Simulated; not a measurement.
**SnPb2Se3: further runs on a relaxed guess**

Aim: for this structure of SnPb2Se3, compute bands, density of states and charges, tighten the relaxation, test it by its phonons and locate the band edges and the effective masses.

Method: DFT PBE, scalar-relativistic, plane waves, PAW.

## 1. The system as given

The structure is trigonal, space group P-3m1 (No. 164). The conventional cell has a = 4.361 Å, b = 4.361 Å, c = 10.688 Å, α = 90.00°, β = 90.00°, γ = 120.00°. Sn (site symmetry -3m) has 6 Se at 3.04 Å as nearest neighbours. Pb (site symmetry 3m) is surrounded by 6 Se at 3.10 to 3.11 Å. Se (site symmetry -3m) has 6 Pb at 3.10 Å as nearest neighbours. Se (site symmetry 3m) is surrounded by 3 Sn at 3.04 Å and 3 Pb at 3.11 Å.

As a file:

```
Sn Pb Se
1.0
     4.36081    0.00000    0.00000
    -2.18040    3.77657    0.00000
     0.00000    0.00000   10.68836
Sn Pb Se
1 2 3
Direct
  0.00000 0.00000 0.50000
  0.66667 0.33333 0.83057
  0.33333 0.66667 0.16943
  0.00000 0.00000 0.00000
  0.66667 0.33333 0.33994
  0.33333 0.66667 0.66006
```

It is the end of an earlier relaxation with the same method, from a generated guess; it needn't be the stable form of this composition. At a tolerance of 0.02 Å it has space group P-3m1 (No. 164); it has 29.34 Å³/atom, an uncorrected energy of -0.52 eV/atom over the elements.

## 2. Static run: bands, density of states and charges

Input file input.yaml:

```yaml
crystal:
  lattice:
    - [4.3608073764, 0.0, 0.0]
    - [-2.1804036882, 3.776569969, 0.0]
    - [0.0, 0.0, 10.6883620959]
  atoms:
    - { symbol: Sn, position: [0.0, 0.0, 0.5] }
    - { symbol: Pb, position: [0.6666666667, 0.3333333333, 0.8305724744] }
    - { symbol: Pb, position: [0.3333333333, 0.6666666667, 0.1694275256] }
    - { symbol: Se, position: [0.0, 0.0, 0.0] }
    - { symbol: Se, position: [0.6666666667, 0.3333333333, 0.3399362239] }
    - { symbol: Se, position: [0.3333333333, 0.6666666667, 0.6600637761] }
basis:
  ecutwfc: 420
kpoints:
  mp_grid: { grid: [12, 12, 4] }
  band_path:
    path:
      - [[0.0, 0.0, 0.0], [0.5, 0.0, 0.0], [0.33333333, 0.33333333, 0.0], [0.0, 0.0, 0.0], [0.0, 0.0, 0.5], [0.5, 0.0, 0.5], [0.33333333, 0.33333333, 0.5], [0.0, 0.0, 0.5]]
      - [[0.5, 0.0, 0.5], [0.5, 0.0, 0.0]]
      - [[0.33333333, 0.33333333, 0.5], [0.33333333, 0.33333333, 0.0]]
    npoints: 14
hamiltonian:
  xc: pbe
scf:
  occupations: { method: gaussian, width: 0.01 }
  n_extra_bands: 15
output:
  forces: true
  stress: true
  eigenvalues: true
  populations: true
  dos: { projected: true, de: 0.02, nscf_kmesh: { grid: [15, 15, 5] } }
  bader: true
  write_density: true
  write_potential: true
  elf: true
  volumetric_format: npy
```

Started as:

```
dft run input.yaml --threads 1 --pin off --max-ram 2560MiB --backend cpu --events-out ev --progress --plain --runs-dir out
```

The log of the run:

```text
Warning: RAYON_NUM_THREADS=1 ignored (pool sized by the plan → 1); use --threads N
scf.n_extra_bands = 15 over 45 filled bands (N_el = 90.0): the run solves 60 bands
Engine: dft, x86_64-unknown-linux-gnu
Pseudopotentials: kind: paw
Pseudopotential: Sn, paw, valence charge 14, recommended cutoff 420 eV (normal), Sn.paw
Pseudopotential: Pb, paw, valence charge 14, recommended cutoff 420 eV (normal), Pb.paw
Pseudopotential: Se, paw, valence charge 16, recommended cutoff 420 eV (normal), Se.paw
Functional definition: PBE
  parameter kappa = 0.804
  parameter beta = 0.06672455060314922
  exchange = pbe_x(kappa = kappa, mu = beta*pi^2/3)
  correlation = pbe_c(beta = beta)
Crystal: 6 atoms, lattice volume = 176.026 Å³
Basis set: ecut = 420 eV, 3437 PW (Γ), exchange–correlation on 60×60×144 points (8 copies of the dense FFT grid, shifted against one another)
Bands: 60, of which v1, the nominal top of the filled ones, is band 45 counted from 1 (44 counted from 0)
Symmetry: 12 space group operations
Space group: P-3m1 (ITA 164), of the structure as read, at distance tolerance 5.6e-5 Å
k-points: 69 of 576
Non-local potential: Sn, projectors of the file, l = 0: 2, l = 1: 2, l = 2: 2, l = 3: 2
Non-local potential: Pb, projectors of the file, l = 0: 2, l = 1: 2, l = 2: 2, l = 3: 2
Non-local potential: Se, projectors of the file, l = 0: 2, l = 1: 2, l = 2: 3, l = 3: 1
PAW form: soft (Blöchl's): semilocal exchange-correlation on the pseudo side does not see the compensation charge
PAW one-centre angular grid: Sn, 590 points (default); XC on 64 Gauss nodes
PAW one-centre angular grid: Pb, 590 points (default); XC on 64 Gauss nodes
PAW one-centre angular grid: Se, 590 points (default); XC on 64 Gauss nodes
Initial density: superposition of atomic densities (neutral atoms: chi_scale 0, normalization atom), corrected by the library's trained network
Initial wavefunctions: pseudopotential atomic-orbital guess
Functional: x = pbe(κ = 0.804, μ = 0.2195149727645171), c = pbe(β = 0.06672455060314922)
SCF iter   1: F=—  HF=-46247.385535 eV  |F-HF|=—  |Δ(HF+E_count)|=         —  Δρ=8.47e-4  dr2=4.65e-3  ethr=1.77e-3  ⟨swp⟩=6.2  Hψ=16137  notcnv=0  defer=265
preconditioner: auto → Resta (q_TF=auto, 2.440 Å⁻¹)  ε∞=2.7  [insulator: Δε(μ)=0.115 eV  Ē_g=16.810 eV  σ=0.010 eV  W_gap=1.00  n_scr=50 (ndim 8)  ℏωp=21.7 eV  f_vac=0.023  D(μ)=0.00/eV (n_scr^D=0)  ε∞_Penn≈2.7]
SCF iter   2: F=—  HF=-46247.382498 eV  |F-HF|=—  |Δ(HF+E_count)|=   3.04e-3  Δρ=5.56e-4  dr2=1.39e-3  ethr=5.17e-6  ⟨swp⟩=2.9  Hψ=8468  notcnv=0  defer=521
SCF iter   3: F=—  HF=-46247.382383 eV  |F-HF|=—  |Δ(HF+E_count)|=   1.15e-4  Δρ=3.38e-4  dr2=1.74e-4  ethr=1.55e-6  ⟨swp⟩=2.0  Hψ=4509  notcnv=0  defer=521
SCF iter   4: F=—  HF=-46247.382471 eV  |F-HF|=—  |Δ(HF+E_count)|=   8.84e-5  Δρ=1.09e-4  dr2=3.76e-5  ethr=1.94e-7  ⟨swp⟩=2.0  Hψ=5792  notcnv=0  defer=521
SCF iter   5: F=—  HF=-46247.382478 eV  |F-HF|=—  |Δ(HF+E_count)|=   7.16e-6  Δρ=4.71e-5  dr2=4.51e-6  ethr=4.17e-8  ⟨swp⟩=2.0  Hψ=5553  notcnv=0  defer=521
SCF iter   6: F=—  HF=-46247.382480 eV  |F-HF|=—  |Δ(HF+E_count)|=   1.44e-6  Δρ=1.52e-5  dr2=7.85e-7  ethr=5.02e-9  ⟨swp⟩=2.0  Hψ=6724  notcnv=0  defer=521
SCF iter   7: F=-46247.382479 eV  HF=-46247.382479 eV  |F-HF|=6.89e-8  |Δ(HF+E_count)|=   3.27e-7  Δρ=6.71e-6  dr2=7.26e-8  ethr=1.11e-10  ⟨swp⟩=16.8  Hψ=34556  notcnv=0
SCF 1 converged in 7 iterations: F = -46247.382479 eV  dr2 = 7.26e-8
NSCF: frozen V_eff on 129 k-points
NSCF: frozen V_eff on 119 k-points
SCF converged after 7 iterations
Free energy (F): -46247.382479 eV
Harris-Foulkes:  -46247.382479 eV  (|F-HF|=6.89e-8)
Internal energy: -46247.382479 eV  (E = F + TS)
E sigma→0 (E₀):  -46247.382479 eV
Fermi energy:    8.645036 eV
--- Per-component energies (eV) ---
  E_band       = -1370.568070
  E_kinetic    = 1112.546411
  E_local      = -10584.981621  (includes V_loc(G=0)·N_el)
  E_nonlocal   = -1120.516244
  E_hartree    = 5116.211327
  E_xc         = -1137.895446
  E_vxc        = -656.034355  (∫ρ·V_xc dr)
  E_paw        = -30673.035378  (= ΣΔE_a)
  E_vpaw       = -354.000928  (= ΣTr[D̂ρ^β])
  E_aug_tail   = -0.001690  (compensation charges beyond the density's cutoff)
  E_ewald      = -8959.709839
  E_smearing   = -0.000000  (= −TS)
  E_closure    = -0.000000  (closes the sum)
  Σ components = -46247.382479   (vs F -46247.382479, Δ=0.00e0)
--- Forces (eV/Å), atoms counted from 1 ---
  atom   1  Sn     0.00000000    -0.00000000     0.00000000
  atom   2  Pb     0.00000000     0.00000000     0.00064535
  atom   3  Pb    -0.00000000     0.00000000    -0.00064535
  atom   4  Se     0.00000000     0.00000000     0.00000000
  atom   5  Se     0.00000000     0.00000000     0.00120335
  atom   6  Se     0.00000000    -0.00000000    -0.00120335
  max |Σ_I F_I| component: 1.02e-30 eV/Å
--- Stress (GPa, compression-positive) ---
       -0.008436      -0.000000      -0.000000
        0.000000      -0.008436       0.000000
       -0.000000       0.000000      -0.004337
  P = ⅓ Tr σ = -0.0071 GPa (-0.071 kbar)
--- Band table (eV; the first three rows and the last of 69) ---
  k-point 0: bands = ["-38.8130", "-38.8130", "-38.8130", "-38.8130", "-38.8108", "-38.8108", "-38.8108", "-38.8108", "-38.8094", "-38.8094", "-38.7372", "-38.7372", "-38.7367", "-38.7329", "-38.7329", "-12.9844", "-12.9813", "-12.9813", "-12.9776", "-12.9776", "-8.4540", "-8.4540", "-8.4453", "-8.4453", "-8.4398", "-8.4376", "-8.4316", "-8.4316", "-8.4196", "-8.4196", "-4.9371", "-4.3120", "-4.2811", "0.2741", "0.8535", "2.7043", "6.6034", "6.6034", "6.6113", "6.7724", "6.7724", "6.8935", "6.8935", "7.7690", "7.8968", "9.6120", "9.9736", "10.5057", "10.5057", "10.7061", "10.7061", "12.9164", "12.9216", "12.9216", "14.7966", "14.7966", "14.8307", "15.4297", "15.4476", "16.7209"]
  k-point 1: bands = ["-38.8130", "-38.8130", "-38.8130", "-38.8130", "-38.8108", "-38.8108", "-38.8108", "-38.8108", "-38.8094", "-38.8094", "-38.7372", "-38.7372", "-38.7367", "-38.7329", "-38.7329", "-12.9844", "-12.9813", "-12.9813", "-12.9776", "-12.9776", "-8.4540", "-8.4540", "-8.4453", "-8.4453", "-8.4397", "-8.4376", "-8.4316", "-8.4316", "-8.4196", "-8.4196", "-4.8890", "-4.5399", "-4.0888", "0.0828", "1.1325", "2.5794", "6.6158", "6.6158", "6.7259", "6.7259", "6.7447", "6.9337", "6.9337", "7.4495", "8.2139", "9.1375", "10.1899", "10.1899", "10.5905", "11.2169", "11.2169", "12.4342", "12.6023", "12.6023", "14.7463", "14.8971", "14.9446", "14.9446", "16.0571", "16.0571"]
  k-point 2: bands = ["-38.8130", "-38.8130", "-38.8130", "-38.8130", "-38.8108", "-38.8108", "-38.8108", "-38.8108", "-38.8094", "-38.8094", "-38.7372", "-38.7372", "-38.7367", "-38.7329", "-38.7329", "-12.9844", "-12.9813", "-12.9813", "-12.9776", "-12.9776", "-8.4540", "-8.4540", "-8.4454", "-8.4454", "-8.4397", "-8.4377", "-8.4316", "-8.4316", "-8.4196", "-8.4196", "-4.7523", "-4.7480", "-4.0045", "-0.0445", "1.3787", "2.4238", "6.6411", "6.6411", "6.6779", "6.6779", "6.9626", "6.9626", "7.0491", "7.0863", "8.5654", "8.7029", "10.0482", "10.0482", "11.3474", "11.6552", "11.8891", "11.8891", "11.9625", "11.9625", "14.6835", "14.6891", "15.2066", "15.2066", "15.5793", "15.5793"]
  k-point 68: bands = ["-38.8129", "-38.8129", "-38.8129", "-38.8129", "-38.8108", "-38.8108", "-38.8108", "-38.8108", "-38.8094", "-38.8094", "-38.7372", "-38.7372", "-38.7367", "-38.7328", "-38.7328", "-12.9861", "-12.9861", "-12.9780", "-12.9743", "-12.9743", "-8.4951", "-8.4677", "-8.4677", "-8.4398", "-8.4299", "-8.4299", "-8.4287", "-8.4219", "-8.4133", "-8.4133", "-3.8056", "-3.8056", "-3.7052", "0.2633", "0.2633", "1.4388", "4.7374", "4.7374", "4.7426", "4.9466", "4.9466", "5.1277", "7.5230", "7.5230", "7.9783", "9.9535", "9.9904", "9.9904", "12.4980", "12.6040", "12.6040", "12.8727", "13.0393", "13.0393", "15.6515", "15.6515", "15.8247", "16.0322", "16.0322", "16.1604"]
--- Löwdin populations: 6 sites ---
  site symbol       q [e]
     0     Sn     13.5870
     1     Pb     13.5564
     2     Pb     13.5564
     3     Se     16.4010
     4     Se     16.3718
     5     Se     16.3718
  spilling = 0.001729 (of n_electrons = 90.000000)
--- Bader charges: 6 sites ---
  site symbol  charge [e]  shift [e]
     0     Sn      0.8973     0.0000
     1     Pb      0.8721     0.0000
     2     Pb      0.8721     0.0000
     3     Se     -0.8820     0.0000
     4     Se     -0.8797     0.0000
     5     Se     -0.8797     0.0000
  estimated error of the sums over rays = 4.2e-4 e
```

Run time: 2.3 min. Hardware: 1 thread of Intel Xeon Platinum 8375C at 2.90GHz (Ice Lake), shared host; peak memory 1.1 GiB.

Site by site:

| atom | Löwdin electrons | Bader charge (e) | Bader volume (Å³) |
| --- | --- | --- | --- |
| Sn1 | 13.59 | +0.90 | 24.9 |
| Pb2 | 13.56 | +0.87 | 26.9 |
| Pb3 | 13.56 | +0.87 | 26.9 |
| Se4 | 16.40 | -0.88 | 32.8 |
| Se5 | 16.37 | -0.88 | 32.2 |
| Se6 | 16.37 | -0.88 | 32.2 |

The Löwdin counts miss 0.16 of the 90 electrons, which the atomic orbitals do not span, so they are no charges.

From bands.tsv, the levels nearest the gap at the path's corners, in eV from the valence-band top:

```
point  band 42  band 43  band 44  band 45  band 46  band 47  band 48  band 49
    Γ    -1.69    -1.69    -0.82    -0.69     1.02     1.39     1.92     1.92
    M    -2.23    -2.23    -1.61    -1.27     1.59     1.62     2.47     2.47
    K    -2.47    -2.11    -2.11    -1.57     2.45     2.45     2.46     2.94
    Γ    -1.69    -1.69    -0.82    -0.69     1.02     1.39     1.92     1.92
    A    -1.62    -1.54    -1.50    -0.02     0.12     1.46     1.46     2.76
    L    -2.72    -1.64    -1.63     0.00     0.12     1.46     1.47     3.53
    H    -3.46    -1.06    -1.06    -0.61     1.37     1.40     1.40     3.91
    A    -1.62    -1.54    -1.50    -0.02     0.12     1.46     1.46     2.76
    L    -2.72    -1.64    -1.63     0.00     0.12     1.46     1.47     3.53
    M    -2.23    -2.23    -1.61    -1.27     1.59     1.62     2.47     2.47
    H    -3.46    -1.06    -1.06    -0.61     1.37     1.40     1.40     3.91
    K    -2.47    -2.11    -2.11    -1.57     2.45     2.45     2.46     2.94
```

Highest filled and lowest empty level along the path:

```
distance (1/Å)  highest filled (eV)  lowest empty (eV)
          0.00                -0.69               1.02
          0.24                -0.42               0.79
          0.48                -0.69               1.28
          0.71                -1.17               1.49
          0.90                -1.11               1.44
          1.04                -0.71               1.12
          1.17                -1.15               1.72
          1.31                -1.57               2.45
          1.59                -0.61               1.04
          1.86                -0.80               1.74
          2.14                -0.51               0.89
          2.31                -0.63               0.94
          2.40                -0.43               0.63
          2.48                -0.21               0.33
          2.57                -0.02               0.12
          2.80                -0.76               1.14
          3.04                -0.62               1.11
          3.28                -0.27               0.42
          3.47                -0.16               0.24
          3.60                -0.67               0.77
          3.74                -0.75               1.13
          3.88                -0.61               1.37
          4.15                -0.83               1.61
          4.43                -0.75               1.27
          4.70                -0.46               0.52
          4.86                -0.02               0.13
          4.94                -0.35               0.41
          5.03                -0.81               0.89
          5.11                -1.23               1.46
          5.18                -0.65               1.41
          5.26                -0.96               1.73
          5.34                -1.35               2.14
          5.43                -1.57               2.45
```

States per cell in windows of 1 eV, from dos.tsv and pdos.tsv (zero at the valence-band top):

```
from  to  total  Sn 5s  Sn 5p  Pb 6p  Se 4p
  -8  -7   1.30   0.30   0.00   0.01   0.22
  -7  -6   1.61   1.00   0.00   0.02   0.34
  -6  -5   0.01   0.00   0.00   0.00   0.00
  -5  -4   1.49   0.01   0.24   0.37   0.83
  -4  -3   4.29   0.03   0.51   0.89   2.73
  -3  -2   5.79   0.06   0.44   0.88   4.20
  -2  -1   4.44   0.08   0.19   0.36   3.45
  -1   0   1.99   0.29   0.04   0.21   1.28
   0   1   0.61   0.01   0.15   0.29   0.07
   1   2   3.84   0.02   1.03   1.98   0.40
   2   3   3.75   0.02   0.90   1.86   0.69
   3   4   5.30   0.02   0.96   2.19   1.23
   4   5   4.28   0.01   0.81   1.50   1.22
   5   6   2.75   0.00   0.26   0.50   0.41
```

Below -8 eV lie 69 or so more states.

Density in a lattice plane of the grid's cell (edges 4.36 and 10.69 Å, at 0.000 of the third edge), which holds Sn and Se.

Ten even steps from '0' (0.02 e/Å³) to '9' (45.31 e/Å³):
```
1000000000
0000000000
0000000000
0000000000
0000000000
0000000000
0000000000
0000000000
1000000000
3100000001
1000000000
0000000000
0000000000
0000000000
0000000000
0000000000
0000000000
0000000000
1000000000
9200000002
```
Columns run along the first of these edges and rows up along the second, over one cell in 10 and 20 even steps from the bottom left corner. Atoms in the plane (fractional): Sn at (0.00, 0.50), Se at (0.00, 0.00).

ELF in the same plane.

Values, 12 rows by 6 columns:
```
0.78 0.73 0.22 0.16 0.22 0.73
0.22 0.11 0.21 0.31 0.21 0.11
0.02 0.05 0.19 0.27 0.19 0.05
0.09 0.12 0.51 0.68 0.51 0.12
0.35 0.32 0.27 0.46 0.27 0.32
0.01 0.28 0.23 0.06 0.23 0.28
0.35 0.32 0.27 0.46 0.27 0.32
0.09 0.12 0.51 0.68 0.51 0.12
0.02 0.05 0.19 0.27 0.19 0.05
0.22 0.11 0.21 0.31 0.21 0.11
0.78 0.73 0.22 0.16 0.22 0.73
0.10 0.76 0.53 0.05 0.53 0.76
```
Columns run along the first of these edges and rows up along the second, over one cell in 6 and 12 even steps from the bottom left corner. Atoms in the plane (fractional): Sn at (0.00, 0.50), Se at (0.00, 0.00).

Both are smooth fields of the valence electrons: close to the nuclei they are not physical.

Outside the cores ELF peaks at 0.80 in the shell around Se, 0.9 Å from Se.

## 3. Variant: dispersion d4, scf.algorithm density_mixing

Input file input.yaml:

```yaml
crystal:
  lattice:
    - [4.3608073764, 0.0, 0.0]
    - [-2.1804036882, 3.776569969, 0.0]
    - [0.0, 0.0, 10.6883620959]
  atoms:
    - { symbol: Sn, position: [0.0, 0.0, 0.5] }
    - { symbol: Pb, position: [0.6666666667, 0.3333333333, 0.8305724744] }
    - { symbol: Pb, position: [0.3333333333, 0.6666666667, 0.1694275256] }
    - { symbol: Se, position: [0.0, 0.0, 0.0] }
    - { symbol: Se, position: [0.6666666667, 0.3333333333, 0.3399362239] }
    - { symbol: Se, position: [0.3333333333, 0.6666666667, 0.6600637761] }
basis:
  ecutwfc: 420
kpoints:
  mp_grid: { grid: [12, 12, 4] }
hamiltonian:
  xc: pbe
  dispersion: d4
scf:
  occupations: { method: gaussian, width: 0.01 }
  algorithm: density_mixing
output:
  forces: true
  eigenvalues: true
  stress: true
```

Started as:

```
dft run input.yaml --threads 1 --pin off --max-ram 2560MiB --backend cpu --events-out ev --progress --plain --runs-dir out
```

The log of the run (excerpt; [...] marks lines left out):

```text
Warning: RAYON_NUM_THREADS=1 ignored (pool sized by the plan → 1); use --threads N
[...]
[... 5 set-up lines as earlier in the session ...]
[...]
Crystal: 6 atoms, lattice volume = 176.026 Å³
Basis set: ecut = 420 eV, 3437 PW (Γ), exchange–correlation on 60×60×144 points (8 copies of the dense FFT grid, shifted against one another)
Bands: 54, of which v1, the nominal top of the filled ones, is band 45 counted from 1 (44 counted from 0)
[... 2 set-up lines as earlier in the session ...]
k-points: 69 of 576
[...]
SCF iter   1: F=—  HF=-46249.682228 eV  |F-HF|=—  |Δ(HF+E_count)|=         —  Δρ=8.39e-4  dr2=4.63e-3  ethr=1.77e-3  ⟨swp⟩=6.5  Hψ=14098  notcnv=0
[...]
SCF iter   7: F=-46249.679195 eV  HF=-46249.679195 eV  |F-HF|=7.36e-8  |Δ(HF+E_count)|=   1.61e-7  Δρ=6.09e-6  dr2=6.79e-8  ethr=1.11e-10  ⟨swp⟩=6.9  Hψ=19246  notcnv=0
WARN: dispersion: an atom stands within reach of a switch of its C6 between two reference coordination numbers of its element: through that C6 alone, e_disp changes by 0.025 eV or more while the distances to its neighbours run over a stretch of 0.05 Å that contains this geometry (sites [...]
SCF converged after 7 iterations
Free energy (F): -46249.679195 eV
[...]
E sigma→0 (E₀):  -46249.679195 eV
Fermi energy:    8.645035 eV
[...]
--- Forces (eV/Å), atoms counted from 1 ---
  atom   1  Sn     0.00000000    -0.00000000     0.00000000
  atom   2  Pb    -0.00000000     0.00000000    -0.00509829
  atom   3  Pb     0.00000000    -0.00000000     0.00509829
  atom   4  Se     0.00000000    -0.00000000     0.00000000
  atom   5  Se    -0.00000000     0.00000000    -0.09577532
  atom   6  Se     0.00000000    -0.00000000     0.09577532
[...]
--- Stress (GPa, compression-positive) ---
       -1.236445      -0.000000      -0.000000
        0.000000      -1.236445      -0.000000
       -0.000000       0.000000      -1.256841
  P = ⅓ Tr σ = -1.2432 GPa (-12.432 kbar)
--- Band table (eV; the first three rows and the last of 69) ---
[...]
```

It took 32 s on 1 thread of Intel Xeon Platinum 8375C at 2.90GHz (Ice Lake), shared host; peak memory 0.75 GiB.

| run | ending | energy change | pressure (GPa) | gap (eV) | force (eV/Å) | cycles | time |
| --- | --- | --- | --- | --- | --- | --- | --- |
| step 2 | converged | 0 | 0.0 | 0.12 | 0.00 | 7 | 2.3 min |
| variant | converged | -382.8 meV/atom (offset of the dispersion model) | -1.2 | 0.12 | 0.10 | 7 | 32 s |

Changing the dispersion term and solver moves the energy by -382.8 meV/atom, and the pressure goes from 0.0 to -1.2 GPa and the largest force goes from 0.00 to 0.10 eV/Å. The dispersion term adds attraction between atoms and pulls the pressure down.

(Continued in part 2 of 2.)
